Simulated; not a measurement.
# ScB2N3: from a guess to a relaxed structure

The task: take a trial cell of ScB2N3 to zero force and stress.

Method: DFT PBE, scalar-relativistic, plane waves, PAW.

### Step 1. Starting point

Symmetry: P6/mmm, No. 191, hexagonal system. The conventional cell has a = 4.708 Å, b = 4.708 Å, c = 3.623 Å, α = 90.00°, β = 90.00°, γ = 120.00°. Around Sc (site symmetry 6/mmm) lie 6 B at 2.72 Å and 12 N at 2.97 Å. B (site symmetry -6m2) is surrounded by 6 N at 2.26 Å and 3 B at 2.72 Å and 3 Sc at 2.72 Å. N (site symmetry mmm) has 4 B at 2.26 Å and 4 N at 2.35 Å and 4 Sc at 2.97 Å as nearest neighbours.

As a file:

```xyz
6
Lattice="4.7079 0.0000 0.0000 -2.3540 4.0772 0.0000 0.0000 0.0000 3.6227" Properties=species:S:1:pos:R:3 pbc="T T T"
Sc    0.0000    0.0000    0.0000
B     2.3540    1.3591    0.0000
B     0.0000    2.7181    0.0000
N    -1.1770    2.0386    1.8114
N     1.1770    2.0386    1.8114
N     2.3540    0.0000    1.8114
```

Recipe of the guess: species swapped into a database cell of LaMn2Ni3 (P6/mmm, No. 191), with Sc on the La sites, B on the Mn sites and N on the Ni sites. Its size is a rough estimate.

### Step 2. A first look at the guess

input.yaml

```yaml
crystal:
  lattice:
    - [4.70790584, 0.0, 0.0]
    - [-2.35395292, 4.07716605, 0.0]
    - [0.0, 0.0, 3.62273009]
  atoms:
    - { symbol: Sc, position: [0.0, 0.0, 0.0] }
    - { symbol: B, position: [0.66666667, 0.33333333, 0.0] }
    - { symbol: B, position: [0.33333333, 0.66666667, 0.0] }
    - { symbol: "N", position: [0.0, 0.5, 0.5] }
    - { symbol: "N", position: [0.5, 0.5, 0.5] }
    - { symbol: "N", position: [0.5, 0.0, 0.5] }
basis:
  ecutwfc: 420
kpoints:
  mp_grid: { grid: [6, 6, 6] }
hamiltonian:
  xc: pbe
scf:
  occupations: { method: gaussian, width: 0.1 }
  lower_state_search: "off"
output:
  forces: true
  stress: true
  eigenvalues: true
```

Launch:

```
> dft run input.yaml --threads 1 --pin off --max-ram 2560MiB --backend cpu --events-out ev --progress --plain --runs-dir out
```

The log of the run, cut to the lines that bear on the results:

```text
Warning: RAYON_NUM_THREADS=1 ignored (pool sized by the plan → 1); use --threads N
[...]
Pseudopotentials: kind: paw
Pseudopotential: Sc, paw, valence charge 11, recommended cutoff 420 eV (normal), Sc.paw
Pseudopotential: B, paw, valence charge 3, recommended cutoff 420 eV (normal), B.paw
Pseudopotential: N, paw, valence charge 5, recommended cutoff 420 eV (normal), N.paw
Functional definition: PBE
[...]
Crystal: 6 atoms, lattice volume = 69.538 Å³
Basis set: ecut = 420 eV, 1327 PW (Γ), exchange–correlation on 64×64×50 points (8 copies of the dense FFT grid, shifted against one another)
Bands: 22, of which v1, the nominal top of the filled ones, is band 16 counted from 1 (15 counted from 0)
Symmetry: 24 space group operations
[...]
Free energy (F): -3586.580523 eV
[...]
E sigma→0 (E₀):  -3586.574789 eV
Entropy (-TS):   -0.011468 eV (-1.911 meV/atom)
Fermi energy:    7.832553 eV
[...]
--- Forces (eV/Å), atoms counted from 1 ---
  atom   1  Sc    -0.00000000    -0.00000000     0.00000000
  atom   2  B     -0.00000000     0.00000000     0.00000000
  atom   3  B     -0.00000000     0.00000000     0.00000000
  atom   4  N      0.00000000     0.00000000     0.00000000
  atom   5  N     -0.00000000     0.00000000     0.00000000
  atom   6  N     -0.00000000    -0.00000000     0.00000000
[...]
--- Stress (GPa, compression-positive) ---
      -17.174756      -0.000000       0.000000
       -0.000000     -17.174756       0.000000
        0.000000       0.000000     -41.689093
  P = ⅓ Tr σ = -25.3462 GPa (-253.462 kbar)
--- Band table (eV; the first three rows and the last of 28) ---
[... band rows left out ...]
[...]
```

Wall time 4.7 s (1 thread of Arm Neoverse N1, shared host); peak memory 0.33 GiB.

From the probe: pressure -25.3 GPa, largest force 0.00 eV/Å, gap on this mesh none (metal). A cheap, loose relaxation comes first.

### Step 3. Spin check on a coarse mesh

Changes to input.yaml since step 2:

```diff
@@ -9,5 +9,5 @@
     - { symbol: B, position: [0.33333333, 0.66666667, 0.0] }
-    - { symbol: "N", position: [0.0, 0.5, 0.5] }
-    - { symbol: "N", position: [0.5, 0.5, 0.5] }
-    - { symbol: "N", position: [0.5, 0.0, 0.5] }
+    - { symbol: "N", position: [0.0, 0.5, 0.5], spin: 1.0 }
+    - { symbol: "N", position: [0.5, 0.5, 0.5], spin: 1.0 }
+    - { symbol: "N", position: [0.5, 0.0, 0.5], spin: 1.0 }
 basis:
@@ -25 +25,4 @@
   eigenvalues: true
+  populations: true
+magnetization:
+  spin_polarized: true
```

Launch:

```
> dft run input.yaml --threads 1 --pin off --max-ram 2560MiB --backend cpu --events-out ev --progress --plain --runs-dir out
```

The log of the run, cut to the lines that bear on the results:

```text
[...]
SCF converged after 18 iterations
Magnetization: 0.0000 μB (16.0000 up, 16.0000 down)
Absolute magnetization: 0.0000 μB (∫|ρ↑−ρ↓|, with the PAW one-centre terms)
Spin contamination: 0.0000 ħ² per cell (⟨S²⟩ above its minimum at these occupations)
[...]
        0.000000       0.000000     -41.688722
  P = ⅓ Tr σ = -25.3460 GPa (-253.460 kbar)
--- Band table (eV; the first three rows and the last of 56) ---
[... band rows left out ...]
[...]
--- Löwdin populations: 6 sites ---
  site symbol       q [e]    m [muB]
     0     Sc      9.9263     0.0000
     1      B      3.0065    -0.0000
     2      B      3.0065    -0.0000
     3      N      5.3164     0.0000
     4      N      5.3164     0.0000
     5      N      5.3164     0.0000
  spilling = 0.003488 (of n_electrons = 32.000000)
```

Wall time 23 s (1 thread of Arm Neoverse N1, shared host); peak memory 0.37 GiB.

Per atom:

| atom | Löwdin electrons |
| --- | --- |
| Sc1 | 9.93 |
| B2 | 3.01 |
| B3 | 3.01 |
| N4 | 5.32 |
| N5 | 5.32 |
| N6 | 5.32 |

The same cell is solved with trial moments on N. The largest site moment that stays is 0.00 μB and the cell's total 0.00 μB. The workflow keeps spin only above 0.25 μB on a site, so the next run goes without spin.

(Continued in part 2 of 3.)
